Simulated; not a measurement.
# CH5BO2: single points with varied inputs

How do the results and run time of CH5BO2 respond when the settings are drawn wide?

Computed with an electronic-structure code, Gaussian basis. Level: the settings change from run to run.

### 1 The molecule

The geometry comes from an earlier relaxation with PBE0-D4 in a triple-zeta def2 set; it is a stationary point, not always the lowest conformer.

SMILES `CB(O)O`, 9 atoms, charge 0, spin multiplicity 1.

Atoms are counted from 1 here; the program's logs count them from 0.

Bond lengths: C1–B2 1.566 Å, C1–H5 1.091 Å, C1–H6 1.096 Å, C1–H7 1.091 Å, B2–O3 1.370 Å, B2–O4 1.370 Å, O3–H8 0.960 Å, O4–H9 0.960 Å. Angles: B2–C1–H5 111.9°, B2–C1–H6 109.3°, B2–C1–H7 112.0°, H5–C1–H6 106.9°, H5–C1–H7 109.4°, H6–C1–H7 107.0°, C1–B2–O3 118.5°, C1–B2–O4 118.5°, O3–B2–O4 123.0°, B2–O3–H8 115.6°, B2–O4–H9 115.6°.

### 2 B3LYP5/x2c-TZVPPall

Options: charge -1, multiplicity 2, density fitting with cc-pVTZ-jkfit.

The input, in.yaml:

```yaml
crystal:
  periodic: [false, false, false]
  atoms:
    - {symbol: C, position_ang: [0.644848, 0.516614, -0.933557]}
    - {symbol: B, position_ang: [-0.143017, -0.160465, 0.237857]}
    - {symbol: O, position_ang: [-1.308036, -0.820043, -0.053907]}
    - {symbol: O, position_ang: [0.353287, -0.048998, 1.510091]}
    - {symbol: H, position_ang: [0.494438, -0.004060, -1.880569]}
    - {symbol: H, position_ang: [0.280879, 1.540829, -1.071161]}
    - {symbol: H, position_ang: [1.713162, 0.583462, -0.722328]}
    - {symbol: H, position_ang: [-1.771076, -1.196905, 0.697412]}
    - {symbol: H, position_ang: [-0.176087, -0.456635, 2.198964]}
basis:
  gaussian: {orbitals: x2c-TZVPPall, fitting: {mean_field: cc-pVTZ-jkfit}}
total_charge: -1
magnetization: {spin_polarized: true, initial_magnetization: 1}
hamiltonian: {xc: {name: B3LYP5}}
output: {forces: true}
```

On the command line:

```bash
$ dft run in.yaml --threads 2 --pin off --events-out ev --progress --plain --max-ram 32768MiB --backend cpu
```

Log, shortened:

```text
Functional definition: B3LYP5
  name "B3LYP5"
  cite "Stephens, Devlin, Chabalowski & Frisch, J. Phys. Chem. 98, 11623 (1994) doi:10.1021/j100096a001"
  cite "Becke, Phys. Rev. A 38, 3098 (1988) doi:10.1103/PhysRevA.38.3098"
  cite "Lee, Yang & Parr, Phys. Rev. B 37, 785 (1988) doi:10.1103/PhysRevB.37.785"
  cite "Vosko, Wilk & Nusair, Can. J. Phys. 58, 1200 (1980) doi:10.1139/p80-159"
[...]
466 factors; integrals over basis functions are off by at most 7.0e-1 eV
[...]
mean field -5893.46850301 eV, -216.5809727491 hartree, gradient 3.5e-5 eV, S^2 0.750353; 1 other end points of the search recorded, 0 dependent functions left out
[...]
reference -5893.46876990 eV, -216.5809825572 hartree; 17, 16 occupied and 177, 178 virtual orbitals, 466 factors
Total energy: -5893.46876990 eV, -216.5809825572 hartree
Relativity: scalar
Atom 0 at     0.644848     0.516614    -0.933557 Å, force     0.180496     0.183656    -0.283223 eV/Å
Atom 1 at    -0.143017    -0.160465     0.237857 Å, force    -0.473636    -0.440957     0.718564 eV/Å
Atom 2 at    -1.308036    -0.820043    -0.053907 Å, force     0.385032     0.429019    -1.490585 eV/Å
Atom 3 at     0.353287    -0.048998     1.510091 Å, force     1.165244     0.791225    -0.756369 eV/Å
Atom 4 at     0.494438    -0.004060    -1.880569 Å, force     0.001239    -0.074342    -0.123477 eV/Å
Atom 5 at     0.280879     1.540829    -1.071161 Å, force    -0.063242     0.139268    -0.003181 eV/Å
Atom 6 at     1.713162     0.583462    -0.722328 Å, force     0.143566    -0.004910     0.011485 eV/Å
Atom 7 at    -1.771076    -1.196905     0.697412 Å, force    -0.392221    -0.382725     1.223182 eV/Å
Atom 8 at    -0.176087    -0.456635     2.198964 Å, force    -0.946478    -0.640234     0.703605 eV/Å
Dipole moment:     0.235570     0.159202    -0.327782 e Å
```

It took 7.5 s on 2 threads, shared host.

Largest force 1.599 eV/Å, ⟨S²⟩ 0.750.

### 3 RPBE/6-31G

Set apart from the defaults: coordinates scaled by 1.12, D4 dispersion.

The input, in.yaml:

```yaml
crystal:
  periodic: [false, false, false]
  atoms:
    - {symbol: C, position_ang: [0.722230, 0.578608, -1.045584]}
    - {symbol: B, position_ang: [-0.160179, -0.179720, 0.266399]}
    - {symbol: O, position_ang: [-1.465000, -0.918448, -0.060376]}
    - {symbol: O, position_ang: [0.395681, -0.054878, 1.691302]}
    - {symbol: H, position_ang: [0.553771, -0.004547, -2.106237]}
    - {symbol: H, position_ang: [0.314585, 1.725728, -1.199701]}
    - {symbol: H, position_ang: [1.918741, 0.653477, -0.809007]}
    - {symbol: H, position_ang: [-1.983605, -1.340534, 0.781101]}
    - {symbol: H, position_ang: [-0.197217, -0.511431, 2.462839]}
basis:
  gaussian: {orbitals: 6-31G}
hamiltonian: {xc: {name: RPBE}, dispersion: d4}
output: {forces: true}
```

Same command.

Log, shortened:

```text
Functional definition: RPBE
  name "RPBE"
  cite "Hammer, Hansen & Nørskov, Phys. Rev. B 59, 7413 (1999) doi:10.1103/PhysRevB.59.7413"
  cite "Perdew, Burke & Ernzerhof, Phys. Rev. Lett. 77, 3865 (1996) doi:10.1103/PhysRevLett.77.3865"
[...]
563 factors; integrals over basis functions are off by at most 2.1e-4 eV
[...]
mean field -5888.25343152 eV, -216.3893224069 hartree, gradient 1.8e-5 eV, S^2 0.000000; 0 other end points of the search recorded, 0 dependent functions left out
[...]
reference -5888.25345253 eV, -216.3893231790 hartree; 16, 16 occupied and 30, 30 virtual orbitals, 563 factors
Total energy: -5888.69846421 eV, -216.4056770565 hartree
Atom 0 at     0.722230     0.578608    -1.045584 Å, force    -0.084508     0.199943    -0.017646 eV/Å
Atom 1 at    -0.160179    -0.179720     0.266399 Å, force    -0.247295    -0.199390     0.360396 eV/Å
Atom 2 at    -1.465000    -0.918448    -0.060376 Å, force     1.337765     0.474086     2.534988 eV/Å
Atom 3 at     0.395681    -0.054878     1.691302 Å, force    -2.417481    -1.268711    -0.999750 eV/Å
Atom 4 at     0.553771    -0.004547    -2.106237 Å, force     0.347134     1.248705     2.459887 eV/Å
Atom 5 at     0.314585     1.725728    -1.199701 Å, force     0.871708    -2.528091     0.368694 eV/Å
Atom 6 at     1.918741     0.653477    -0.809007 Å, force    -2.733026    -0.235219    -0.464662 eV/Å
Atom 7 at    -1.983605    -1.340534     0.781101 Å, force     1.541162     1.190735    -2.047391 eV/Å
Atom 8 at    -0.197217    -0.511431     2.462839 Å, force     1.384542     1.117943    -2.194515 eV/Å
Dipole moment:    -0.262277    -0.188338     0.370827 e Å
```

Run time: 1 s. Hardware: 2 threads, shared host.

Largest force 2.907 eV/Å, dipole 2.36 D.

### 4 wB97X-V/def2-SVPD

Set apart from the defaults: coordinates scaled by 1.25, a point charge of 0.50 e beside it, relativity set to none, high accuracy, the search for lower states set to full.

The input, in.yaml:

```yaml
crystal:
  periodic: [false, false, false]
  atoms:
    - {symbol: C, position_ang: [0.806060, 0.645768, -1.166946]}
    - {symbol: B, position_ang: [-0.178771, -0.200581, 0.297321]}
    - {symbol: O, position_ang: [-1.635045, -1.025054, -0.067384]}
    - {symbol: O, position_ang: [0.441608, -0.061247, 1.887614]}
    - {symbol: H, position_ang: [0.618048, -0.005075, -2.350711]}
    - {symbol: H, position_ang: [0.351099, 1.926036, -1.338952]}
    - {symbol: H, position_ang: [2.141452, 0.729327, -0.902910]}
    - {symbol: H, position_ang: [-2.213844, -1.496131, 0.871765]}
    - {symbol: H, position_ang: [-0.220109, -0.570794, 2.748705]}
basis:
  gaussian: {orbitals: def2-SVPD, point_charges: [{charge: 0.50, position_ang: [5.213, -0.036, 0.092]}]}
hamiltonian: {xc: {name: wB97X-V}, pseudopotentials: {relativity: none}}
accuracy: high
scf: {lower_state_search: full}
```

Launched as before.

Log, shortened:

```text
Functional definition: wB97X-V
  name "wB97X-V"
  cite "Mardirossian & Head-Gordon, Phys. Chem. Chem. Phys. 16, 9904 (2014) doi:10.1039/C3CP54374A"
  cite "Becke, J. Chem. Phys. 107, 8554 (1997) doi:10.1063/1.475007"
  cite "Vydrov & Van Voorhis, J. Chem. Phys. 133, 244103 (2010) doi:10.1063/1.3521275"
[...]
      + integral(e_c_pw_opposite_spin*poly(b97_u_opposite, cos0, cos1)) + vv10(b, c)
2650 factors; integrals over basis functions are off by at most 3.1e-9 eV
548 factors; integrals over basis functions are off by at most 2.3e-9 eV
[...]
mean field -5878.18940714 eV, -216.0194763324 hartree, gradient 5.6e-8 eV, S^2 0.000000; 0 other end points of the search recorded, 0 dependent functions left out
reference -5878.18940692 eV, -216.0194763242 hartree; 16, 16 occupied and 110, 110 virtual orbitals, 2650 factors
Total energy: -5878.18940692 eV, -216.0194763242 hartree
```

Wall time 28 s (2 threads, shared host); peak memory 0.73 GiB.

### 5 PBEsol/pcseg-2

Options: a point charge of 0.50 e beside it, D4 dispersion.

The input, in.yaml:

```yaml
crystal:
  periodic: [false, false, false]
  atoms:
    - {symbol: C, position_ang: [0.644848, 0.516614, -0.933557]}
    - {symbol: B, position_ang: [-0.143017, -0.160465, 0.237857]}
    - {symbol: O, position_ang: [-1.308036, -0.820043, -0.053907]}
    - {symbol: O, position_ang: [0.353287, -0.048998, 1.510091]}
    - {symbol: H, position_ang: [0.494438, -0.004060, -1.880569]}
    - {symbol: H, position_ang: [0.280879, 1.540829, -1.071161]}
    - {symbol: H, position_ang: [1.713162, 0.583462, -0.722328]}
    - {symbol: H, position_ang: [-1.771076, -1.196905, 0.697412]}
    - {symbol: H, position_ang: [-0.176087, -0.456635, 2.198964]}
basis:
  gaussian: {orbitals: pcseg-2, point_charges: [{charge: 0.50, position_ang: [5.460, 0.113, 0.622]}]}
hamiltonian: {xc: {name: PBEsol}, dispersion: d4}
output: {forces: true}
```

Same command.

Log, shortened:

```text
Functional definition: PBEsol
  name "PBEsol"
  cite "Perdew et al., Phys. Rev. Lett. 100, 136406 (2008) doi:10.1103/PhysRevLett.100.136406"
  cite "Perdew, Burke & Ernzerhof, Phys. Rev. Lett. 77, 3865 (1996) doi:10.1103/PhysRevLett.77.3865"
  parent pbesol
[...]
906 factors; their error is unknown
[...]
mean field -5865.65517271 eV, -215.5588517131 hartree, gradient 5.6e-5 eV, S^2 0.000000; 0 other end points of the search recorded, 0 dependent functions left out
[...]
reference -5865.65521953 eV, -215.5588534337 hartree; 16, 16 occupied and 174, 174 virtual orbitals, 906 factors
Total energy: -5865.69203703 eV, -215.5602064521 hartree
Atom 0 at     0.644848     0.516614    -0.933557 Å, force    -0.140392    -0.134640     0.186338 eV/Å
Atom 1 at    -0.143017    -0.160465     0.237857 Å, force    -0.146268    -0.035282    -0.143214 eV/Å
Atom 2 at    -1.308036    -0.820043    -0.053907 Å, force     0.221426     0.178206    -0.501670 eV/Å
Atom 3 at     0.353287    -0.048998     1.510091 Å, force     0.543551     0.266863    -0.132606 eV/Å
Atom 4 at     0.494438    -0.004060    -1.880569 Å, force    -0.039807    -0.131652    -0.255768 eV/Å
Atom 5 at     0.280879     1.540829    -1.071161 Å, force    -0.082043     0.264288    -0.046562 eV/Å
Atom 6 at     1.713162     0.583462    -0.722328 Å, force     0.312315     0.039517     0.050401 eV/Å
Atom 7 at    -1.771076    -1.196905     0.697412 Å, force    -0.302635    -0.222381     0.434607 eV/Å
Atom 8 at    -0.176087    -0.456635     2.198964 Å, force    -0.337198    -0.228811     0.405531 eV/Å
Dipole moment:    -0.337811    -0.188891     0.341386 e Å
```

Run time: 3.1 s. Hardware: 2 threads, shared host.

Largest force 0.620 eV/Å, dipole 2.48 D.

### 6 B2GP-PLYP/def2-mTZVPP

Set apart from the defaults: charge +1, multiplicity 2, high accuracy.

in.yaml, as its differences from that of step 5:

```diff
@@ -13,4 +13,7 @@
 basis:
-  gaussian: {orbitals: pcseg-2, point_charges: [{charge: 0.50, position_ang: [5.460, 0.113, 0.622]}]}
-hamiltonian: {xc: {name: PBEsol}, dispersion: d4}
+  gaussian: {orbitals: def2-mTZVPP}
+total_charge: 1
+magnetization: {spin_polarized: true, initial_magnetization: 1}
+hamiltonian: {xc: {name: B2GP-PLYP}}
+accuracy: high
 output: {forces: true}
```

Same command.

Log, shortened:

```text
Functional definition: B2GP-PLYP
  name "B2GP-PLYP"
  cite "Karton, Tarnopolsky, Lamère, Schatz & Martin, J. Phys. Chem. A 112, 12868 (2008) doi:10.1021/jp801805p"
  cite "Becke, Phys. Rev. A 38, 3098 (1988) doi:10.1103/PhysRevA.38.3098"
  cite "Lee, Yang & Parr, Phys. Rev. B 37, 785 (1988) doi:10.1103/PhysRevB.37.785"
[...]
2389 factors; integrals over basis functions are off by at most 3.6e-9 eV
[...]
mean field -5868.68284761 eV, -215.6701167135 hartree, gradient 9.1e-8 eV, S^2 0.813361; 14 other end points of the search recorded, 0 dependent functions left out
4 core orbitals not correlated: weight in the atoms' cores, before any rotation towards them, 1.000 or more for the frozen orbitals, at most 0.000 for the correlated occupied ones
reference -5868.68286474 eV, -215.6701173431 hartree; 12, 11 occupied and 95, 96 virtual orbitals, 2389 factors
second order -19.72812543 eV of doubles, -0.00000000 eV of singles
[...]
Total energy: -5875.78498990 eV, -215.9311156286 hartree
Atom 0 at     0.644848     0.516614    -0.933557 Å, force     0.626685     0.200096     1.088395 eV/Å
Atom 1 at    -0.143017    -0.160465     0.237857 Å, force    -9.166655    -3.475057   -13.473564 eV/Å
Atom 2 at    -1.308036    -0.820043    -0.053907 Å, force     5.812887     2.857351     4.020518 eV/Å
Atom 3 at     0.353287    -0.048998     1.510091 Å, force     4.301120     1.597667     6.693539 eV/Å
Atom 4 at     0.494438    -0.004060    -1.880569 Å, force    -0.127901    -0.069831     0.410914 eV/Å
Atom 5 at     0.280879     1.540829    -1.071161 Å, force     0.083644    -0.068961     0.104693 eV/Å
Atom 6 at     1.713162     0.583462    -0.722328 Å, force     0.076595     0.106871    -0.239663 eV/Å
Atom 7 at    -1.771076    -1.196905     0.697412 Å, force    -0.316114    -0.109369    -0.716840 eV/Å
Atom 8 at    -0.176087    -0.456635     2.198964 Å, force    -1.290261    -1.038767     2.112007 eV/Å
Dipole moment:     0.430351     0.042521     1.614096 e Å
```

Wall time 81 s (2 threads, shared host); peak memory 0.91 GiB.

Largest force 16.663 eV/Å, ⟨S²⟩ 0.813.

(Part 1 of 2 ends here.)
